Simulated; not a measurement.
**Li2ThN2: checks on the settings of a gradient run**

More tests of how the quadrupolar parameters of Li2ThN2 respond to changes of cell, atoms or settings. The cell is a structure deposited in the COD. Its positions were relaxed in an earlier run. Planned: a check of shift; a check of method with width; a check of ecutrho_ratio with width with method; a check of method with width.

Method: DFT, PBE, plane-wave PAW, default files, scalar-relativistic, as far as a step names no other.

### Step 1. The starting structure

The structure is trigonal, space group P-3 (No. 147). Conventional cell: a = 6.398 Å, b = 6.398 Å, c = 5.547 Å, α = 90.00°, β = 90.00°, γ = 120.00°. Li (site symmetry 1) has 3 N at 2.05 to 2.33 Å as nearest neighbours. Th (site symmetry -3) has 6 N at 2.49 Å as nearest neighbours. Around Th (site symmetry 3) lie 6 N at 2.44 to 2.51 Å. N (site symmetry 1) has 3 Li at 2.05 to 2.33 Å and 3 Th at 2.44 to 2.51 Å as nearest neighbours.

Coordinates:

```
CELL_PARAMETERS angstrom
6.39800 0.00000 0.00000
-3.19900 5.54083 0.00000
0.00000 0.00000 5.54700
ATOMIC_POSITIONS crystal
Li 0.36772 0.05701 0.58987
Li 0.94299 0.31071 0.58987
Li 0.68929 0.63228 0.58987
Li 0.63228 0.94299 0.41013
Li 0.05701 0.68929 0.41013
Li 0.31071 0.36772 0.41013
Th 0.00000 0.00000 0.00000
Th 0.33333 0.66667 0.97184
Th 0.66667 0.33333 0.02816
N 0.33020 0.98842 0.22752
N 0.01158 0.34178 0.22752
N 0.65822 0.66980 0.22752
N 0.66980 0.01158 0.77248
N 0.98842 0.65822 0.77248
N 0.34178 0.33020 0.77248
```

The earlier run gave: gap on the mesh 2.21 eV, largest force 0.018 eV/Å, pressure 0.3 GPa.

Like atoms gathered into sites:

| site | atoms | first shell | V_zz (10²¹ V/m²) | η | C_Q (MHz) |
| --- | --- | --- | --- | --- | --- |
| Li | 1, 2, 3, 4, … | 3 N at 2.05–2.33 Å; also 1 N at 2.69 Å | 0.25 | 0.99 | -0.238 (⁷Li) |
| Th7 | 7 | 6 N at 2.49 Å | 32.9 | 0.00 | – |
| Th8 | 8, 9 | 6 N at 2.44–2.51 Å | 35.2 | 0.00 | – |
| N | 10, 11, 12, 13, … | 3 Li at 2.05–2.33 Å, 3 Th at 2.44–2.51 Å | -1.13 | 0.54 | -0.559 (¹⁴N) |

V_zz is the principal component of the electric field gradient with the largest magnitude, η = (V_xx − V_yy)/V_zz and C_Q = eQV_zz/h. Nuclear quadrupole moments: year-2017 set (Pyykkö). A dash under C_Q marks elements without a common quadrupolar isotope.

### Step 2. Settings changed: kpoints.mp_grid.shift = [0.5, 0.5, 0.5]

Input file input.yaml:

```yaml
crystal:
  lattice:
    - [6.397999769, 0.0, 0.0]
    - [-3.1989998845, 5.5408303334, 0.0]
    - [0.0, 0.0, 5.547]
  atoms:
    - { symbol: Li, position: [0.3677245144, 0.0570115433, 0.5898747549] }
    - { symbol: Li, position: [0.9429884567, 0.3107129712, 0.5898747549] }
    - { symbol: Li, position: [0.6892870288, 0.6322754856, 0.5898747549] }
    - { symbol: Li, position: [0.6322754856, 0.9429884567, 0.4101252451] }
    - { symbol: Li, position: [0.0570115433, 0.6892870288, 0.4101252451] }
    - { symbol: Li, position: [0.3107129712, 0.3677245144, 0.4101252451] }
    - { symbol: Th, position: [0.0, 0.0, 0.0] }
    - { symbol: Th, position: [0.3333333333, 0.6666666667, -0.0281569199] }
    - { symbol: Th, position: [0.6666666667, 0.3333333333, 1.0281569199] }
    - { symbol: "N", position: [0.3301992961, -0.0115775648, 0.2275160691] }
    - { symbol: "N", position: [1.0115775648, 0.341776861, 0.2275160691] }
    - { symbol: "N", position: [0.658223139, 0.6698007039, 0.2275160691] }
    - { symbol: "N", position: [0.6698007039, 1.0115775648, 0.7724839309] }
    - { symbol: "N", position: [-0.0115775648, 0.658223139, 0.7724839309] }
    - { symbol: "N", position: [0.341776861, 0.3301992961, 0.7724839309] }
kpoints:
  mp_grid: { grid: [5, 5, 5], shift: [0.5, 0.5, 0.5] }
scf:
  occupations: { method: fermi_dirac, width: 0.02 }
hamiltonian:
  xc: pbe
  pseudopotentials: { kind: paw }
output:
  forces: true
  stress: true
  populations: true
  efg:
    quadrupole_moments_barn: { Li: -0.0401, "N": 0.02044 }
    contact_densities: true
```

Started as:

```
> dft run input.yaml --threads 1 --pin off --max-ram 3072MiB --backend cpu --events-out ev --progress --plain --runs-dir out
```

What it wrote, shortened:

```text
Warning: crystal.symmetry: narrowed to the stabiliser of the k-point mesh — unitary ops 6 → 2; excluded 4 operations that carry a point of the 5×5×5 mesh (shift [0.5, 0.5, 0.5]) off the mesh (the run samples exactly the mesh kpoints.mp_grid names, as under crystal.symmetry.detect: false, [...]
Warning: RAYON_NUM_THREADS=1 ignored (pool sized by the plan → 1); use --threads N
Th: projections on atomic orbitals take those of the free atom [Xe 4f14 5d10] 5f0 6s2 6p6 6d2 7s2, of charge +0.00 (hamiltonian.pseudopotentials.projection_atoms); the dataset's partial waves leave at most 9.8e-5 of an orbital's norm unspanned inside its sphere
Th: output.efg is read without spin–orbit coupling, which moves field gradients at and beside such atoms by some per cent and up to a factor of two; PAW files take it under magnetization.noncollinear and magnetization.spin_orbit
[...]
            electrostatic potential = -519.266010 V   contact ρ = 1416.147023 e/Å³
[...]
            electrostatic potential = -519.266104 V   contact ρ = 1416.147029 e/Å³
[...]
            electrostatic potential = -519.266065 V   contact ρ = 1416.147025 e/Å³
[...]
            electrostatic potential = -519.266010 V   contact ρ = 1416.147023 e/Å³
[...]
            electrostatic potential = -519.266104 V   contact ρ = 1416.147029 e/Å³
--- Band table (eV; the first three rows and the last of 63) ---
[...]
--- Löwdin populations: 15 sites ---
  site symbol       q [e]
     0     Li      2.3293
     1     Li      2.3293
     2     Li      2.3293
     3     Li      2.3293
     4     Li      2.3293
     5     Li      2.3293
     6     Th     11.3506
     7     Th     11.4256
     8     Th     11.4256
     9      N      5.8712
    10      N      5.8712
    11      N      5.8712
    12      N      5.8712
    13      N      5.8712
    14      N      5.8712
  spilling = 0.007089 (of n_electrons = 84.000000)
```

Run time: 63 s. Hardware: 1 thread of Arm Neoverse V2, shared host; peak memory 0.9 GiB.

State: gap on the mesh 2.25 eV, largest force 0.018 eV/Å, pressure 0.3 GPa.

### Step 3. Trying other settings (scf.occupations.method = gaussian, scf.occupations.width = 0.15)

Edit input.yaml of step 2 so:

```diff
@@ -22,5 +22,5 @@
 kpoints:
-  mp_grid: { grid: [5, 5, 5], shift: [0.5, 0.5, 0.5] }
+  mp_grid: { grid: [5, 5, 5] }
 scf:
-  occupations: { method: fermi_dirac, width: 0.02 }
+  occupations: { method: gaussian, width: 0.15 }
 hamiltonian:
```

Started as:

```
> dft run input.yaml --threads 1 --pin off --max-ram 3072MiB --backend cpu --events-out ev --progress --plain --runs-dir out
```

What it wrote:

```text
Warning: RAYON_NUM_THREADS=1 ignored (pool sized by the plan → 1); use --threads N
Th: projections on atomic orbitals take those of the free atom [Xe 4f14 5d10] 5f0 6s2 6p6 6d2 7s2, of charge +0.00 (hamiltonian.pseudopotentials.projection_atoms); the dataset's partial waves leave at most 9.8e-5 of an orbital's norm unspanned inside its sphere
Th: output.efg is read without spin–orbit coupling, which moves field gradients at and beside such atoms by some per cent and up to a factor of two; PAW files take it under magnetization.noncollinear and magnetization.spin_orbit
Engine: dft, aarch64-unknown-linux-gnu
Pseudopotentials: kind: paw
Pseudopotential: Li, paw, valence charge 3, recommended cutoff 420 eV (normal), Li.paw
Pseudopotential: Th, paw, valence charge 12, recommended cutoff 420 eV (normal), Th.paw
Pseudopotential: N, paw, valence charge 5, recommended cutoff 420 eV (normal), N.paw
Functional definition: PBE
  parameter kappa = 0.804
  parameter beta = 0.06672455060314922
  exchange = pbe_x(kappa = kappa, mu = beta*pi^2/3)
  correlation = pbe_c(beta = beta)
Crystal: 15 atoms, lattice volume = 196.642 Å³
Basis set: ecut = 420 eV, 3871 PW (Γ), exchange–correlation on 90×90×80 points (8 copies of the dense FFT grid, shifted against one another)
Bands: 57, of which v1, the nominal top of the filled ones, is band 42 counted from 1 (41 counted from 0)
Symmetry: 6 space group operations
Space group: P-3 (ITA 147), of the structure as read, at distance tolerance 5.8e-5 Å
k-points: 23 of 125
Non-local potential: Li, projectors of the file, l = 0: 3, l = 1: 2, l = 2: 1
Non-local potential: Th, projectors of the file, l = 0: 3, l = 1: 2, l = 2: 2, l = 3: 3
Non-local potential: N, projectors of the file, l = 0: 2, l = 1: 2, l = 2: 1
PAW form: soft (Blöchl's): semilocal exchange-correlation on the pseudo side does not see the compensation charge
PAW one-centre angular grid: Li, 110 points (default); XC on 64 Gauss nodes
PAW one-centre angular grid: Th, 590 points (default); XC on 64 Gauss nodes
PAW one-centre angular grid: N, 110 points (default); XC on 64 Gauss nodes
Initial density: superposition of atomic densities (neutral atoms: chi_scale 0, normalization atom), corrected by the library's trained network
Initial wavefunctions: pseudopotential atomic-orbital guess
Functional: x = pbe(κ = 0.804, μ = 0.2195149727645171), c = pbe(β = 0.06672455060314922)
SCF iter   1: F=—  HF=-43249.022668 eV  |F-HF|=—  |Δ(HF+E_count)|=         —  Δρ=2.17e-3  dr2=9.14e-3  ethr=1.77e-3  ⟨swp⟩=8.1  Hψ=5694  notcnv=0
preconditioner: auto → Resta (q_TF=auto, 2.368 Å⁻¹)  ε∞=4.8  [insulator: Δε(μ)=2.192 eV  Ē_g=11.101 eV  σ=0.150 eV  W_gap=1.00  n_scr=46 (ndim 8)  ℏωp=21.5 eV  f_vac=0.000  D(μ)=0.00/eV (n_scr^D=0)  ε∞_Penn≈4.8]
SCF iter   2: F=—  HF=-43249.020542 eV  |F-HF|=—  |Δ(HF+E_count)|=   2.13e-3  Δρ=1.15e-3  dr2=2.66e-3  ethr=1.09e-5  ⟨swp⟩=2.0  Hψ=2112  notcnv=0
SCF iter   3: F=—  HF=-43249.021349 eV  |F-HF|=—  |Δ(HF+E_count)|=   8.06e-4  Δρ=5.71e-4  dr2=7.74e-4  ethr=3.17e-6  ⟨swp⟩=2.0  Hψ=1525  notcnv=0
SCF iter   4: F=—  HF=-43249.021274 eV  |F-HF|=—  |Δ(HF+E_count)|=   7.50e-5  Δρ=1.40e-4  dr2=3.30e-5  ethr=9.22e-7  ⟨swp⟩=2.0  Hψ=1650  notcnv=0
SCF iter   5: F=—  HF=-43249.021417 eV  |F-HF|=—  |Δ(HF+E_count)|=   1.43e-4  Δρ=4.86e-5  dr2=7.13e-6  ethr=3.92e-8  ⟨swp⟩=2.3  Hψ=1827  notcnv=0
SCF iter   6: F=—  HF=-43249.021418 eV  |F-HF|=—  |Δ(HF+E_count)|=   1.17e-6  Δρ=1.27e-5  dr2=5.99e-7  ethr=8.49e-9  ⟨swp⟩=2.0  Hψ=1516  notcnv=0
SCF iter   7: F=-43249.021419 eV  HF=-43249.021419 eV  |F-HF|=1.13e-8  |Δ(HF+E_count)|=   1.04e-7  Δρ=3.58e-6  dr2=4.97e-8  ethr=1.19e-10  ⟨swp⟩=11.8  Hψ=6400  notcnv=0
SCF 1 converged in 7 iterations: F = -43249.021419 eV  dr2 = 4.97e-8
SCF converged after 7 iterations
Free energy (F): -43249.021419 eV
Harris-Foulkes:  -43249.021419 eV  (|F-HF|=1.13e-8)
Internal energy: -43249.021419 eV  (E = F + TS)
E sigma→0 (E₀):  -43249.021419 eV
Fermi energy:    10.508530 eV
--- Per-component energies (eV) ---
  E_band       = -446.604875
  E_kinetic    = 1597.099096
  E_local      = -2999.035751  (includes V_loc(G=0)·N_el)
  E_nonlocal   = 552.356330
  E_hartree    = 906.752598
  E_xc         = -1599.157591
  E_vxc        = -1083.343999  (∫ρ·V_xc dr)
  E_paw        = -37033.230875  (= ΣΔE_a)
  E_vpaw       = -327.181598  (= ΣTr[D̂ρ^β])
  E_aug_tail   = 0.000686  (compensation charges beyond the density's cutoff)
  E_ewald      = -4673.805912
  E_smearing   = -0.000000  (= −TS)
  E_closure    = -0.000000  (closes the sum)
  Σ components = -43249.021419   (vs F -43249.021419, Δ=0.00e0)
--- Forces (eV/Å), atoms counted from 1 ---
  atom   1  Li    -0.00553217    -0.00731941    -0.00860450
  atom   2  Li     0.00910488    -0.00113130    -0.00860450
  atom   3  Li    -0.00357271     0.00845070    -0.00860450
  atom   4  Li     0.00553217     0.00731941     0.00860450
  atom   5  Li    -0.00910488     0.00113130     0.00860450
  atom   6  Li     0.00357271    -0.00845070     0.00860450
  atom   7  Th     0.00000000     0.00000000     0.00000000
  atom   8  Th     0.00000000    -0.00000000    -0.00596489
  atom   9  Th    -0.00000000     0.00000000     0.00596489
  atom  10  N      0.01733439     0.00472459     0.00136999
  atom  11  N     -0.01275881     0.01264972     0.00136999
  atom  12  N     -0.00457558    -0.01737431     0.00136999
  atom  13  N     -0.01733439    -0.00472459    -0.00136999
  atom  14  N      0.01275881    -0.01264972    -0.00136999
  atom  15  N      0.00457558     0.01737431    -0.00136999
  max |Σ_I F_I| component: 6.29e-18 eV/Å
--- Stress (GPa, compression-positive) ---
        0.774807      -0.000000      -0.000000
        0.000000       0.774807      -0.000000
       -0.000000       0.000000      -0.724488
  P = ⅓ Tr σ = 0.2750 GPa (2.750 kbar)
--- PAW observables at the nuclei: V_zz in 10²¹ V/m², potentials from the cell's mean, atoms counted from 1 ---
  atom   1  Li V_zz =    +0.245647   η = 0.9867   by run symmetry: allowed   C_q = -0.2382 MHz
            electrostatic potential = -174.520170 V   contact ρ = 94.667091 e/Å³
  atom   2  Li V_zz =    +0.245647   η = 0.9867   by run symmetry: allowed   C_q = -0.2382 MHz
            electrostatic potential = -174.520170 V   contact ρ = 94.667091 e/Å³
  atom   3  Li V_zz =    +0.245647   η = 0.9867   by run symmetry: allowed   C_q = -0.2382 MHz
            electrostatic potential = -174.520170 V   contact ρ = 94.667089 e/Å³
  atom   4  Li V_zz =    +0.245647   η = 0.9867   by run symmetry: allowed   C_q = -0.2382 MHz
            electrostatic potential = -174.520170 V   contact ρ = 94.667091 e/Å³
  atom   5  Li V_zz =    +0.245647   η = 0.9867   by run symmetry: allowed   C_q = -0.2382 MHz
            electrostatic potential = -174.520170 V   contact ρ = 94.667091 e/Å³
  atom   6  Li V_zz =    +0.245647   η = 0.9867   by run symmetry: allowed   C_q = -0.2382 MHz
            electrostatic potential = -174.520170 V   contact ρ = 94.667089 e/Å³
  atom   7  Th V_zz =   +32.911347   η = 0.0000   by run symmetry: allowed
            electrostatic potential = -20415.739455 V   contact ρ = 31074703.576275 e/Å³
  atom   8  Th V_zz =   +35.165515   η = 0.0000   by run symmetry: allowed
            electrostatic potential = -20415.978467 V   contact ρ = 31074709.847631 e/Å³
  atom   9  Th V_zz =   +35.165515   η = 0.0000   by run symmetry: allowed
            electrostatic potential = -20415.978467 V   contact ρ = 31074709.847631 e/Å³
  atom  10  N  V_zz =    -1.130567   η = 0.5444   by run symmetry: allowed   C_q = -0.5588 MHz
            electrostatic potential = -519.266071 V   contact ρ = 1416.146924 e/Å³
  atom  11  N  V_zz =    -1.130567   η = 0.5444   by run symmetry: allowed   C_q = -0.5588 MHz
            electrostatic potential = -519.266071 V   contact ρ = 1416.146924 e/Å³
  atom  12  N  V_zz =    -1.130567   η = 0.5444   by run symmetry: allowed   C_q = -0.5588 MHz
            electrostatic potential = -519.266071 V   contact ρ = 1416.146924 e/Å³
  atom  13  N  V_zz =    -1.130567   η = 0.5444   by run symmetry: allowed   C_q = -0.5588 MHz
            electrostatic potential = -519.266071 V   contact ρ = 1416.146924 e/Å³
  atom  14  N  V_zz =    -1.130567   η = 0.5444   by run symmetry: allowed   C_q = -0.5588 MHz
            electrostatic potential = -519.266071 V   contact ρ = 1416.146924 e/Å³
  atom  15  N  V_zz =    -1.130567   η = 0.5444   by run symmetry: allowed   C_q = -0.5588 MHz
            electrostatic potential = -519.266071 V   contact ρ = 1416.146924 e/Å³
--- Band table (eV; the first three rows and the last of 23) ---
  k-point 0: bands = ["-35.1861", "-35.1280", "-35.1280", "-35.1227", "-35.1227", "-35.0724", "-28.0227", "-27.8471", "-27.7853", "-7.1977", "-7.1977", "-7.1585", "-7.1585", "-7.1411", "-6.1514", "-6.1125", "-5.4477", "-5.4477", "-2.9868", "-1.6505", "-1.6505", "-1.5998", "-1.5998", "-0.9041", "5.9057", "6.6690", "6.7027", "7.1104", "7.1104", "7.2853", "7.2853", "7.3448", "7.3448", "8.3240", "8.3560", "8.3560", "8.3717", "8.3717", "8.7819", "8.7819", "9.3141", "9.4137", "11.7656", "11.8913", "12.4255", "12.7741", "13.0001", "13.0001", "13.0276", "13.0276", "13.8105", "13.8105", "13.9629", "13.9629", "14.0306", "14.0772", "14.0772"]
  k-point 1: bands = ["-35.1861", "-35.1280", "-35.1280", "-35.1227", "-35.1227", "-35.0725", "-28.0227", "-27.8471", "-27.7853", "-7.1980", "-7.1980", "-7.1582", "-7.1582", "-7.1499", "-6.1593", "-6.1203", "-5.4474", "-5.4474", "-2.9570", "-1.6603", "-1.6603", "-1.5975", "-1.5975", "-0.9303", "6.0709", "6.8977", "6.9315", "7.1568", "7.1568", "7.3531", "7.3531", "7.4242", "7.4242", "8.0357", "8.2833", "8.2833", "8.3226", "8.3226", "8.7297", "8.7297", "9.1435", "9.1848", "11.8737", "12.0585", "12.4537", "12.9843", "12.9843", "13.0043", "13.0043", "13.0099", "13.7548", "13.7548", "13.8197", "13.8690", "13.8929", "13.8929", "14.0799"]
  k-point 2: bands = ["-35.1860", "-35.1280", "-35.1280", "-35.1227", "-35.1227", "-35.0725", "-28.0227", "-27.8471", "-27.7852", "-7.1985", "-7.1985", "-7.1639", "-7.1579", "-7.1579", "-6.1721", "-6.1330", "-5.4470", "-5.4470", "-2.9074", "-1.6740", "-1.6740", "-1.5957", "-1.5957", "-0.9746", "6.5473", "7.2162", "7.2162", "7.3475", "7.4108", "7.4536", "7.5339", "7.5339", "7.5780", "7.5780", "8.1102", "8.1102", "8.2114", "8.2114", "8.6562", "8.6562", "8.6607", "8.7523", "12.2157", "12.3829", "12.5631", "12.9323", "12.9323", "12.9832", "12.9832", "13.1124", "13.2958", "13.6316", "13.6316", "13.7516", "13.8277", "13.8277", "14.0820"]
  k-point 22: bands = ["-35.1644", "-35.1618", "-35.1511", "-35.1010", "-35.0911", "-35.0906", "-27.9950", "-27.8409", "-27.8208", "-7.6723", "-7.2537", "-7.2214", "-6.6115", "-6.5747", "-6.3334", "-5.8299", "-5.8082", "-5.7640", "-2.6847", "-2.2072", "-2.2017", "-1.1997", "-1.1802", "-0.8117", "6.1653", "6.4964", "6.5341", "6.8373", "6.8742", "6.9736", "7.4385", "7.4471", "7.4982", "8.1596", "8.1655", "8.4521", "8.7413", "8.7732", "8.8844", "8.9510", "9.0603", "9.1476", "12.0393", "12.3388", "12.3766", "12.6081", "12.7317", "12.9007", "13.3515", "13.4332", "13.4885", "13.6348", "13.7508", "13.7717", "13.9985", "14.0313", "14.0501"]
--- Löwdin populations: 15 sites ---
  site symbol       q [e]
     0     Li      2.3293
     1     Li      2.3293
     2     Li      2.3293
     3     Li      2.3293
     4     Li      2.3293
     5     Li      2.3293
     6     Th     11.3506
     7     Th     11.4256
     8     Th     11.4256
     9      N      5.8712
    10      N      5.8712
    11      N      5.8712
    12      N      5.8712
    13      N      5.8712
    14      N      5.8712
  spilling = 0.007089 (of n_electrons = 84.000000)
```

It took 26 s on 1 thread of Arm Neoverse V2, shared host; peak memory 0.68 GiB.

The run ends with gap on the mesh 2.21 eV, largest force 0.018 eV/Å, pressure 0.3 GPa.

Beside the values of step 1 (V_zz in 10²¹ V/m²):

```csv
site,atoms,"V_zz, PBE relaxed","V_zz, new settings","η, PBE relaxed","η, new settings"
Li,"1, 2, 3, …",0.25,0.25,0.99,0.99
Th7,7,32.9,32.9,0.00,0.00
Th8,"8, 9",35.2,35.2,0.00,0.00
N,"10, 11, 12, …",-1.13,-1.13,0.54,0.54
```

The sizes of the gradients above 0.15 moved by less than 0.1 % at any site. The free energy stayed within 0.1 meV/atom.

(Part 1 of 3 ends here.)
